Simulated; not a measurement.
Geometry optimisation, DFT PBE, scalar-relativistic, plane waves, PAW.

Input file:

```yaml
accuracy: low
crystal:
  lattice:
    - [0.0, 3.615, 3.615]
    - [3.615, 0.0, 3.615]
    - [3.615, 3.615, 0.0]
  atoms:
    - { symbol: B, position: [0.0, 0.0, 0.0] }
    - { symbol: "N", position: [0.125, 0.125, 0.125] }
    - { symbol: B, position: [0.0, 0.0, 0.5] }
    - { symbol: "N", position: [0.125, 0.125, 0.625] }
    - { symbol: B, position: [0.0, 0.5, 0.0] }
    - { symbol: "N", position: [0.125, 0.625, 0.125] }
    - { symbol: B, position: [0.0, 0.5, 0.5] }
    - { symbol: "N", position: [0.125, 0.625, 0.625] }
    - { symbol: B, position: [0.5, 0.0, 0.0] }
    - { symbol: "N", position: [0.625, 0.125, 0.125] }
    - { symbol: B, position: [0.5, 0.0, 0.5] }
    - { symbol: "N", position: [0.625, 0.125, 0.625] }
    - { symbol: B, position: [0.5, 0.5, 0.0] }
    - { symbol: "N", position: [0.625, 0.625, 0.125] }
    - { symbol: B, position: [0.5, 0.5, 0.5] }
    - { symbol: "N", position: [0.625, 0.625, 0.625] }
    - { symbol: Li, position: [0.2449963, 0.7526306, 0.7611329], spin: 1.0 }
magnetization:
  spin_polarized: true
basis:
  ecutwfc: 420.0
kpoints:
  mp_grid: { grid: [3, 3, 3] }
hamiltonian:
  xc: pbe
  pseudopotentials: { kind: paw, paw: { folder: soft_1 } }
scf:
  occupations: { method: fermi_dirac, width: 0.05 }
  lower_state_search: "off"
relax:
  f_tol: 0.08
  max_steps: 25
  adjacent_minimum: "off"
```

Launched with:

```bash
$ dft run input.yaml --threads 1 --pin off --max-ram 3072MiB --backend cpu --events-out ev --progress --plain --runs-dir out
```

Where does it end, and by what steps?

The run converged. The force dipped under the threshold on the way, but the program's further checks kept it going. Limits of this set-up: coarse k mesh, a small cell, in which the defect meets its images, low accuracy level. After 10 steps the energy has fallen by 0.853 eV; B5 moved furthest, 0.08 Å.

```tsv
step	energy less start (eV)	largest force component (eV/Å)	accepted
0	0.0000	3.156	yes
1	-0.5809	1.729	yes
2	-0.8351	0.427	yes
3	-0.8338	0.335	no
4	-0.8445	0.110	yes
5	-0.8485	0.112	yes
6	-0.7617	0.710	no
7	-0.8514	0.090	yes
8	-0.8399	0.319	no
9	-0.8533	0.039	yes
10	-0.8535	0.033	yes
```

```xyz
17
Lattice="0.0000 3.6150 3.6150 3.6150 0.0000 3.6150 3.6150 3.6150 0.0000" Properties=species:S:1:pos:R:3
B 0.063 0.008 0.007
N 0.907 0.903 0.901
B 1.825 1.733 0.015
N 2.739 2.684 0.928
B 1.825 0.016 1.731
N 2.739 0.930 2.682
B 3.613 1.804 1.802
N 4.494 2.685 2.683
B -0.008 1.797 1.795
N 0.909 2.715 2.713
B 1.817 3.623 1.866
N 2.712 4.518 2.712
B 1.817 1.868 3.622
N 2.712 2.713 4.516
B 3.542 3.632 3.630
N 4.493 4.545 4.543
Li 5.423 3.614 3.612
```

Time of the run: 3.4 min on 1 thread of Arm Neoverse V1, on a shared host, peak memory 0.39 GiB.
